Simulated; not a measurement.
CoIr: the effect of functional

The system is CoIr.

```
Ir Co
1.0
     1.33298    0.76960    4.19236
    -1.33298    0.76960    4.19236
     0.00000   -1.53919    4.19236
Ir Co
1 1
Cartesian
  0.0000 0.0000 6.2885
  0.0000 0.0000 0.0000
```

The cell comes from a database or a generator and needn't be the stable form of this composition.

The cell isn't the ideal one: volume scaled by 1.02.

Alike in all runs:

| Item | Value |
| --- | --- |
| Program | unnamed code |
| Task | single point |
| Potentials or basis | built-in PAW |
| k mesh | 12 × 12 × 12 |
| Occupations | fermi-dirac, width 0.05 eV |
| Spin | collinear spin, ferromagnetic start |
| Starting moments | [0.6, 2.0] μB |

```tsv
functional	cutoff	pressure (GPa)	moment (μB)
LDA	420 eV (not typed: the program's choice for these potentials)	-17.3	1.49
PBEsol	420 eV (not typed: the program's choice for these potentials)	-10.0	1.65
r2SCAN	500 eV (not typed: the program's choice for these potentials)	?	?
```

Problem. What does the run with functional r2SCAN give?

Solution. Pressure 0.8 GPa; moment 2.64 μB.

Caveats: the PAW data sets come from PBE, with cores solved anew for the run's functional, which leaves a small shift of forces and pressure; the magnetic or orbital state may not be the lowest (some runs).

Runs at the PBE level aren't shown here.

Wall-clock times with 2 atoms in the input: LDA single point, 17 s; PBEsol single point, 25 s; r2SCAN single point, 66 s. They ran on one thread of Intel Xeon at 2.3 GHz. Launch command: `dft run input.yaml --threads 1 --pin off --max-ram 3584MiB --backend cpu --events-out ev --progress --plain --runs-dir out`. This isn't a like-for-like benchmark. The hosts were shared with other jobs. The program was a development build.
